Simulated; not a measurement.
# C₂H₆AlNO₃: a few steps of dynamics

Aim: follow C₂H₆AlNO₃ for 20 steps at constant energy (1000 K) and see how far bonds stretch and how energy moves between motion and potential.

Method: PBE/6-31G* with D3(BJ) dispersion; program: unnamed code, Gaussian basis.

**1. Structure used throughout**

An earlier PBE0-D4 in a triple-zeta def2 set relaxation fixed the geometry.

13 atoms, charge 0, spin multiplicity 1.

Atoms are counted from 1 here; the program's logs count them from 0.

Bond lengths: C1–C2 1.442 Å, C1–H8 1.091 Å, C1–H9 1.091 Å, C1–H10 1.091 Å, C2–N3 1.141 Å, N3–Al4 2.018 Å, Al4–O5 1.717 Å, Al4–O6 1.717 Å, Al4–O7 1.717 Å, O5–H11 0.955 Å, O6–H12 0.955 Å, O7–H13 0.955 Å. Angles: C2–C1–H8 109.6°, C2–C1–H9 109.6°, C2–C1–H10 109.6°, H8–C1–H9 109.3°, H8–C1–H10 109.3°, H9–C1–H10 109.3°, C1–C2–N3 180.0°, C2–N3–Al4 180.0°, N3–Al4–O5 99.8°, N3–Al4–O6 99.8°, N3–Al4–O7 99.8°, O5–Al4–O6 117.1°, O5–Al4–O7 117.1°, O6–Al4–O7 117.1°, Al4–O5–H11 119.3°, Al4–O6–H12 119.3°, Al4–O7–H13 119.3°.

**2. Dynamics**

in.yaml reads:

```yaml
crystal:
  periodic: [false, false, false]
  atoms:
    - {symbol: C, position_ang: [1.255830, -0.856667, 2.505630]}
    - {symbol: C, position_ang: [0.637988, -0.436295, 1.272745]}
    - {symbol: N, position_ang: [0.148895, -0.103435, 0.296563]}
    - {symbol: Al, position_ang: [-0.714901, 0.485116, -1.429406]}
    - {symbol: O, position_ang: [0.403574, -0.170553, -2.555461]}
    - {symbol: O, position_ang: [-0.692248, 2.187232, -1.203189]}
    - {symbol: O, position_ang: [-2.232575, -0.304692, -1.282101]}
    - {symbol: H, position_ang: [0.648851, -1.633349, 2.973359]}
    - {symbol: H, position_ang: [2.251906, -1.251668, 2.300096]}
    - {symbol: H, position_ang: [1.337714, -0.005410, 3.183195]}
    - {symbol: H, position_ang: [0.939659, 0.420287, -3.080480]}
    - {symbol: H, position_ang: [-1.517039, 2.655040, -1.089166]}
    - {symbol: H, position_ang: [-2.447353, -1.020306, -1.876985]}
basis:
  gaussian: {orbitals: "6-31G*"}
hamiltonian: {xc: {name: PBE}, dispersion: d3bj}
md: {timestep: 1 fs, n_steps: 20, ensemble: nve, temperature: 1000, initial_velocities: maxwell_boltzmann, seed: 559}
```

Run with:

```console
$ dft run in.yaml --threads 4 --pin off --events-out ev --progress --plain --max-ram 11315MiB
```

The log of the run:

```text
Functional definition: PBE
  name "PBE"
  cite "Perdew, Burke & Ernzerhof, Phys. Rev. Lett. 77, 3865 (1996) doi:10.1103/PhysRevLett.77.3865"
  parent pbe
  parameter kappa = 0.804
  parameter beta = 0.06672455060314922
  exchange = pbe_x(kappa = kappa, mu = beta*pi^2/3)
  correlation = pbe_c(beta = beta)
1387 factors; their error is unknown
mean field evaluation 1: about -16365.5641 eV, gradient 1.1e2 eV
mean field evaluation 2: about -16178.7681 eV, gradient 2.9e2 eV
mean field evaluation 4: about -16387.6089 eV, gradient 1.9e1 eV
mean field evaluation 8: about -16388.3995 eV, gradient 2.5e-1 eV
mean field evaluation 16: about -16388.3395 eV, gradient 1.9e-3 eV
mean field -16388.33951332 eV, -602.2603686992 hartree, gradient 2.8e-5 eV, S^2 0.000000; 0 other end points of the search recorded, 0 dependent functions left out
the calculation of the forces begins
reference -16388.33956497 eV, -602.2603705970 hartree; 31, 31 occupied and 90, 90 virtual orbitals, 1387 factors
md step     0: t =     0.00 fs  T =  1000.0 K  F+E_penalty+E_count = -16388.57639243 eV  E_kin = 1.421860 eV  conserved = -16387.15453244 eV  (29 SCF iters)
these checks for a lower state are left out or cut short: starts, cluster_reference, orbital_swaps, neighbouring_geometries, increment
1387 factors; their error is unknown
mean field -16388.20918738 eV, -602.2555793089 hartree, gradient 2.5e-5 eV, S^2 0.000000; 0 other end points of the search recorded, 0 dependent functions left out
the calculation of the forces begins
reference -16388.20923883 eV, -602.2555811998 hartree; 31, 31 occupied and 90, 90 virtual orbitals, 1387 factors
md step     1: t =     1.00 fs  T =   928.9 K  F+E_penalty+E_count = -16388.44570011 eV  E_kin = 1.320707 eV  conserved = -16387.12499315 eV  (31 SCF iters, 3 dispersion substeps)
these checks for a lower state are left out or cut short: starts, cluster_reference, orbital_swaps, neighbouring_geometries, increment
1387 factors; their error is unknown
mean field evaluation 32: about -16387.9246 eV, gradient 1.0e-5 eV
mean field -16387.92455122 eV, -602.2451191230 hartree, gradient 1.0e-5 eV, S^2 0.000000; 0 other end points of the search recorded, 0 dependent functions left out
the calculation of the forces begins
reference -16387.92460252 eV, -602.2451210084 hartree; 31, 31 occupied and 90, 90 virtual orbitals, 1387 factors
md step     2: t =     2.00 fs  T =   743.4 K  F+E_penalty+E_count = -16388.16081717 eV  E_kin = 1.057015 eV  conserved = -16387.10380242 eV  (32 SCF iters, 3 dispersion substeps)
these checks for a lower state are left out or cut short: starts, cluster_reference, orbital_swaps, neighbouring_geometries, increment
1387 factors; their error is unknown
mean field -16387.80956349 eV, -602.2408934021 hartree, gradient 1.2e-5 eV, S^2 0.000000; 0 other end points of the search recorded, 0 dependent functions left out
the calculation of the forces begins
reference -16387.80961472 eV, -602.2408952847 hartree; 31, 31 occupied and 90, 90 virtual orbitals, 1387 factors
md step     3: t =     3.00 fs  T =   662.7 K  F+E_penalty+E_count = -16388.04573054 eV  E_kin = 0.942336 eV  conserved = -16387.10339443 eV  (33 SCF iters, 3 dispersion substeps)
these checks for a lower state are left out or cut short: starts, cluster_reference, orbital_swaps, neighbouring_geometries, increment
1387 factors; their error is unknown
mean field -16387.88904311 eV, -602.2438142240 hartree, gradient 1.3e-5 eV, S^2 0.000000; 0 other end points of the search recorded, 0 dependent functions left out
the calculation of the forces begins
reference -16387.88909435 eV, -602.2438161072 hartree; 31, 31 occupied and 90, 90 virtual orbitals, 1387 factors
md step     4: t =     4.00 fs  T =   713.4 K  F+E_penalty+E_count = -16388.12527362 eV  E_kin = 1.014393 eV  conserved = -16387.11088047 eV  (32 SCF iters, 3 dispersion substeps)
these checks for a lower state are left out or cut short: starts, cluster_reference, orbital_swaps, neighbouring_geometries, increment
1387 factors; their error is unknown
mean field -16388.02996983 eV, -602.2489931855 hartree, gradient 1.6e-5 eV, S^2 0.000000; 0 other end points of the search recorded, 0 dependent functions left out
the calculation of the forces begins
reference -16388.03002122 eV, -602.2489950741 hartree; 31, 31 occupied and 90, 90 virtual orbitals, 1387 factors
md step     5: t =     5.00 fs  T =   798.4 K  F+E_penalty+E_count = -16388.26661629 eV  E_kin = 1.135268 eV  conserved = -16387.13134846 eV  (32 SCF iters, 3 dispersion substeps)
these checks for a lower state are left out or cut short: starts, cluster_reference, orbital_swaps, neighbouring_geometries, increment
1387 factors; their error is unknown
mean field -16387.94001097 eV, -602.2456872586 hartree, gradient 1.3e-5 eV, S^2 0.000000; 0 other end points of the search recorded, 0 dependent functions left out
the calculation of the forces begins
reference -16387.94006262 eV, -602.2456891564 hartree; 31, 31 occupied and 90, 90 virtual orbitals, 1387 factors
md step     6: t =     6.00 fs  T =   728.0 K  F+E_penalty+E_count = -16388.17736703 eV  E_kin = 1.035113 eV  conserved = -16387.14225401 eV  (32 SCF iters, 3 dispersion substeps)
these checks for a lower state are left out or cut short: starts, cluster_reference, orbital_swaps, neighbouring_geometries, increment
1387 factors; their error is unknown
mean field evaluation 64: about -16387.5986 eV, gradient 1.8e-1 eV
mean field -16387.59863839 eV, -602.2331420476 hartree, gradient 1.7e-5 eV, S^2 0.000000; 0 other end points of the search recorded, 0 dependent functions left out
the calculation of the forces begins
reference -16387.59869026 eV, -602.2331439536 hartree; 31, 31 occupied and 90, 90 virtual orbitals, 1387 factors
md step     7: t =     7.00 fs  T =   528.3 K  F+E_penalty+E_count = -16387.83664659 eV  E_kin = 0.751192 eV  conserved = -16387.08545495 eV  (32 SCF iters, 3 dispersion substeps)
these checks for a lower state are left out or cut short: starts, cluster_reference, orbital_swaps, neighbouring_geometries, increment
1387 factors; their error is unknown
mean field -16387.72690560 eV, -602.2378557806 hartree, gradient 1.3e-5 eV, S^2 0.000000; 0 other end points of the search recorded, 0 dependent functions left out
the calculation of the forces begins
reference -16387.72695755 eV, -602.2378576896 hartree; 31, 31 occupied and 90, 90 virtual orbitals, 1387 factors
md step     8: t =     8.00 fs  T =   598.1 K  F+E_penalty+E_count = -16387.96514201 eV  E_kin = 0.850425 eV  conserved = -16387.11471683 eV  (32 SCF iters, 3 dispersion substeps)
these checks for a lower state are left out or cut short: starts, cluster_reference, orbital_swaps, neighbouring_geometries, increment
1387 factors; their error is unknown
mean field -16387.99724592 eV, -602.2477906041 hartree, gradient 1.7e-5 eV, S^2 0.000000; 0 other end points of the search recorded, 0 dependent functions left out
the calculation of the forces begins
reference -16387.99729778 eV, -602.2477925101 hartree; 31, 31 occupied and 90, 90 virtual orbitals, 1387 factors
md step     9: t =     9.00 fs  T =   764.4 K  F+E_penalty+E_count = -16388.23529991 eV  E_kin = 1.086803 eV  conserved = -16387.14849661 eV  (32 SCF iters, 3 dispersion substeps)
these checks for a lower state are left out or cut short: starts, cluster_reference, orbital_swaps, neighbouring_geometries, increment
1387 factors; their error is unknown
mean field -16387.86891705 eV, -602.2430746050 hartree, gradient 1.5e-5 eV, S^2 0.000000; 0 other end points of the search recorded, 0 dependent functions left out
the calculation of the forces begins
reference -16387.86896874 eV, -602.2430765046 hartree; 31, 31 occupied and 90, 90 virtual orbitals, 1387 factors
md step    10: t =    10.00 fs  T =   693.4 K  F+E_penalty+E_count = -16388.10664526 eV  E_kin = 0.985868 eV  conserved = -16387.12077704 eV  (32 SCF iters, 3 dispersion substeps)
these checks for a lower state are left out or cut short: starts, cluster_reference, orbital_swaps, neighbouring_geometries, increment
1387 factors; their error is unknown
mean field evaluation 96: about -16387.6496 eV, gradient 1.4e-5 eV
mean field -16387.64956969 eV, -602.2350137383 hartree, gradient 1.4e-5 eV, S^2 0.000000; 0 other end points of the search recorded, 0 dependent functions left out
the calculation of the forces begins
reference -16387.64962123 eV, -602.2350156322 hartree; 31, 31 occupied and 90, 90 virtual orbitals, 1387 factors
md step    11: t =    11.00 fs  T =   550.6 K  F+E_penalty+E_count = -16387.88701935 eV  E_kin = 0.782852 eV  conserved = -16387.10416774 eV  (32 SCF iters, 3 dispersion substeps)
these checks for a lower state are left out or cut short: starts, cluster_reference, orbital_swaps, neighbouring_geometries, increment
1387 factors; their error is unknown
mean field -16387.59547380 eV, -602.2330257511 hartree, gradient 1.4e-5 eV, S^2 0.000000; 0 other end points of the search recorded, 0 dependent functions left out
the calculation of the forces begins
reference -16387.59552526 eV, -602.2330276421 hartree; 31, 31 occupied and 90, 90 virtual orbitals, 1387 factors
md step    12: t =    12.00 fs  T =   511.5 K  F+E_penalty+E_count = -16387.83268202 eV  E_kin = 0.727245 eV  conserved = -16387.10543683 eV  (32 SCF iters, 3 dispersion substeps)
these checks for a lower state are left out or cut short: starts, cluster_reference, orbital_swaps, neighbouring_geometries, increment
1387 factors; their error is unknown
mean field -16387.70210950 eV, -602.2369445406 hartree, gradient 1.5e-5 eV, S^2 0.000000; 0 other end points of the search recorded, 0 dependent functions left out
the calculation of the forces begins
reference -16387.70216096 eV, -602.2369464317 hartree; 31, 31 occupied and 90, 90 virtual orbitals, 1387 factors
md step    13: t =    13.00 fs  T =   581.7 K  F+E_penalty+E_count = -16387.93911651 eV  E_kin = 0.827116 eV  conserved = -16387.11200095 eV  (33 SCF iters, 3 dispersion substeps)
these checks for a lower state are left out or cut short: starts, cluster_reference, orbital_swaps, neighbouring_geometries, increment
1387 factors; their error is unknown
mean field -16387.85072938 eV, -602.2424062205 hartree, gradient 1.7e-5 eV, S^2 0.000000; 0 other end points of the search recorded, 0 dependent functions left out
the calculation of the forces begins
reference -16387.85078093 eV, -602.2424081150 hartree; 31, 31 occupied and 90, 90 virtual orbitals, 1387 factors
md step    14: t =    14.00 fs  T =   673.8 K  F+E_penalty+E_count = -16388.08777852 eV  E_kin = 0.958009 eV  conserved = -16387.12976988 eV  (32 SCF iters, 3 dispersion substeps)
these checks for a lower state are left out or cut short: starts, cluster_reference, orbital_swaps, neighbouring_geometries, increment
1387 factors; their error is unknown
mean field -16387.78636390 eV, -602.2400408329 hartree, gradient 2.1e-5 eV, S^2 0.000000; 0 other end points of the search recorded, 0 dependent functions left out
the calculation of the forces begins
reference -16387.78641560 eV, -602.2400427327 hartree; 31, 31 occupied and 90, 90 virtual orbitals, 1387 factors
md step    15: t =    15.00 fs  T =   620.3 K  F+E_penalty+E_count = -16388.02367629 eV  E_kin = 0.881988 eV  conserved = -16387.14168843 eV  (32 SCF iters, 3 dispersion substeps)
these checks for a lower state are left out or cut short: starts, cluster_reference, orbital_swaps, neighbouring_geometries, increment
1387 factors; their error is unknown
mean field evaluation 128: about -16387.4687 eV, gradient 7.0e-5 eV
mean field -16387.46872960 eV, -602.2283679875 hartree, gradient 1.8e-5 eV, S^2 0.000000; 0 other end points of the search recorded, 0 dependent functions left out
the calculation of the forces begins
reference -16387.46878138 eV, -602.2283698905 hartree; 31, 31 occupied and 90, 90 virtual orbitals, 1387 factors
md step    16: t =    16.00 fs  T =   433.6 K  F+E_penalty+E_count = -16387.70623459 eV  E_kin = 0.616573 eV  conserved = -16387.08966129 eV  (33 SCF iters, 3 dispersion substeps)
these checks for a lower state are left out or cut short: starts, cluster_reference, orbital_swaps, neighbouring_geometries, increment
1387 factors; their error is unknown
mean field -16387.57762306 eV, -602.2323697483 hartree, gradient 1.5e-5 eV, S^2 0.000000; 0 other end points of the search recorded, 0 dependent functions left out
the calculation of the forces begins
reference -16387.57767478 eV, -602.2323716489 hartree; 31, 31 occupied and 90, 90 virtual orbitals, 1387 factors
md step    17: t =    17.00 fs  T =   494.7 K  F+E_penalty+E_count = -16387.81493795 eV  E_kin = 0.703409 eV  conserved = -16387.11152901 eV  (33 SCF iters, 3 dispersion substeps)
these checks for a lower state are left out or cut short: starts, cluster_reference, orbital_swaps, neighbouring_geometries, increment
1387 factors; their error is unknown
mean field -16387.85867506 eV, -602.2426982188 hartree, gradient 1.7e-5 eV, S^2 0.000000; 0 other end points of the search recorded, 0 dependent functions left out
the calculation of the forces begins
reference -16387.85872656 eV, -602.2427001116 hartree; 31, 31 occupied and 90, 90 virtual orbitals, 1387 factors
1387 factors; their error is unknown
mean field evaluation 160: about -16387.8587 eV, gradient 2.4e-2 eV
mean field -16387.85867506 eV, -602.2426982188 hartree, gradient 1.7e-5 eV, S^2 0.000000; 1 other end points of the search recorded, 0 dependent functions left out
the calculation of the forces begins
reference -16387.85872656 eV, -602.2427001116 hartree; 31, 31 occupied and 90, 90 virtual orbitals, 1387 factors
md step    18: t =    18.00 fs  T =   664.2 K  F+E_penalty+E_count = -16388.09544345 eV  E_kin = 0.944456 eV  conserved = -16387.15098699 eV  (31 SCF iters, 3 dispersion substeps)
these checks for a lower state are left out or cut short: starts, cluster_reference, orbital_swaps, neighbouring_geometries, increment
1387 factors; their error is unknown
mean field -16387.71524736 eV, -602.2374273481 hartree, gradient 1.6e-5 eV, S^2 0.000000; 0 other end points of the search recorded, 0 dependent functions left out
the calculation of the forces begins
reference -16387.71529860 eV, -602.2374292311 hartree; 31, 31 occupied and 90, 90 virtual orbitals, 1387 factors
md step    19: t =    19.00 fs  T =   581.8 K  F+E_penalty+E_count = -16387.95137922 eV  E_kin = 0.827300 eV  conserved = -16387.12407947 eV  (32 SCF iters, 3 dispersion substeps)
these checks for a lower state are left out or cut short: starts, cluster_reference, orbital_swaps, neighbouring_geometries, increment
1387 factors; their error is unknown
mean field -16387.43766528 eV, -602.2272263948 hartree, gradient 1.3e-5 eV, S^2 0.000000; 0 other end points of the search recorded, 0 dependent functions left out
the calculation of the forces begins
reference -16387.43771629 eV, -602.2272282693 hartree; 31, 31 occupied and 90, 90 virtual orbitals, 1387 factors
1387 factors; their error is unknown
mean field evaluation 192: about -16387.4984 eV, gradient 4.6e-1 eV
mean field -16387.43766528 eV, -602.2272263948 hartree, gradient 1.3e-5 eV, S^2 0.000000; 1 other end points of the search recorded, 0 dependent functions left out
the calculation of the forces begins
reference -16387.43771629 eV, -602.2272282693 hartree; 31, 31 occupied and 90, 90 virtual orbitals, 1387 factors
md step    20: t =    20.00 fs  T =   401.3 K  F+E_penalty+E_count = -16387.67325626 eV  E_kin = 0.570538 eV  conserved = -16387.10271875 eV  (32 SCF iters, 3 dispersion substeps)
Total energy: -16387.67330727 eV, -602.2358860781 hartree
Atom 0 at     1.240001    -0.777446     2.565749 Å, force    -0.268365     0.174341    -1.725274 eV/Å
Atom 1 at     0.573569    -0.622176     1.247053 Å, force    -1.436046     1.369720    -1.217414 eV/Å
Atom 2 at     0.140803    -0.179495     0.228437 Å, force     0.883257    -1.094966     2.354146 eV/Å
Atom 3 at    -0.814664     0.568687    -1.483461 Å, force     0.815466    -0.816824     0.523620 eV/Å
Atom 4 at     0.421459    -0.139399    -2.562183 Å, force    -2.049486    -1.145620     0.810783 eV/Å
Atom 5 at    -0.522938     2.305867    -1.207032 Å, force    -3.621097     1.315379     0.133039 eV/Å
Atom 6 at    -2.218334    -0.501103    -1.163584 Å, force     0.701659    -0.652431    -2.200682 eV/Å
Atom 7 at     0.784339    -1.310447     3.393578 Å, force    -0.641689    -0.550176    -0.136050 eV/Å
Atom 8 at     2.174798    -1.223546     2.263917 Å, force     1.007749    -0.371329     0.463036 eV/Å
Atom 9 at     1.392735     0.243606     2.878482 Å, force     0.400590     0.754237     0.385855 eV/Å
Atom 10 at     0.960248     0.589340    -2.795626 Å, force     1.490040     1.638544    -0.816554 eV/Å
Atom 11 at    -1.442580     2.891168    -1.127741 Å, force     3.127534    -2.055739    -0.279100 eV/Å
Atom 12 at    -2.113935    -1.194686    -1.932636 Å, force    -0.409612     1.434863     1.704595 eV/Å
Dipole moment:     0.466472    -0.121384     1.095670 e Å
```

Wall time 28 s (4 threads of Arm Neoverse V2, shared host).

**3. Frames and traces**

Step by step, with energies from the first frame:

```
time (fs)  T (K)  potential (meV)  conserved (meV)  O6–H12 (Å)
      0.0   1000              0.0             0.00       0.955
      1.0    929            130.7            29.54       1.035
      2.0    743            415.6            50.73       1.089
      3.0    663            530.7            51.14       1.103
      4.0    713            451.1            43.65       1.075
      5.0    798            309.8            23.18       1.011
      6.0    728            399.0            12.28       0.929
      7.0    528            739.7            69.08       0.872
      8.0    598            611.2            39.82       0.888
      9.0    764            341.1             6.04       0.961
     10.0    693            469.7            33.76       1.040
     11.0    551            689.4            50.36       1.093
     12.0    511            743.7            49.10       1.107
     13.0    582            637.3            42.53       1.079
     14.0    674            488.6            24.76       1.015
     15.0    620            552.7            12.84       0.934
     16.0    434            870.2            64.87       0.876
     17.0    495            761.5            43.00       0.888
     18.0    664            480.9             3.54       0.958
     19.0    582            625.0            30.45       1.038
     20.0    401            903.1            51.81       1.093
```

Positions (Å) and forces (eV/Å) at 20.0 fs:

```xyz
13

C     1.240   -0.777    2.566   -0.268    0.174   -1.725
C     0.574   -0.622    1.247   -1.436    1.370   -1.217
N     0.141   -0.179    0.228    0.883   -1.095    2.354
Al   -0.815    0.569   -1.483    0.815   -0.817    0.524
O     0.421   -0.139   -2.562   -2.049   -1.146    0.811
O    -0.523    2.306   -1.207   -3.621    1.315    0.133
O    -2.218   -0.501   -1.164    0.702   -0.652   -2.201
H     0.784   -1.310    3.394   -0.642   -0.550   -0.136
H     2.175   -1.224    2.264    1.008   -0.371    0.463
H     1.393    0.244    2.878    0.401    0.754    0.386
H     0.960    0.589   -2.796    1.490    1.639   -0.817
H    -1.443    2.891   -1.128    3.128   -2.056   -0.279
H    -2.114   -1.195   -1.933   -0.410    1.435    1.705
```

**4. Summary of results**

```
                              quantity                          value
                                length             20 steps of 1.0 fs
     temperature, first and last frame                    1000, 401 K
              temperature, second half  mean 564 K, from 401 to 693 K
                swing of the potential                        903 meV
largest change of the conserved energy                      69.08 meV
                       range of O6–H12               0.872 to 1.107 Å
```

In words: The conserved energy moves by 69.08 meV, 7.6 % of the potential's swing. O6–H12 swings most, by 0.23 Å; no bond breaks. A run of 20 fs gives no averages.
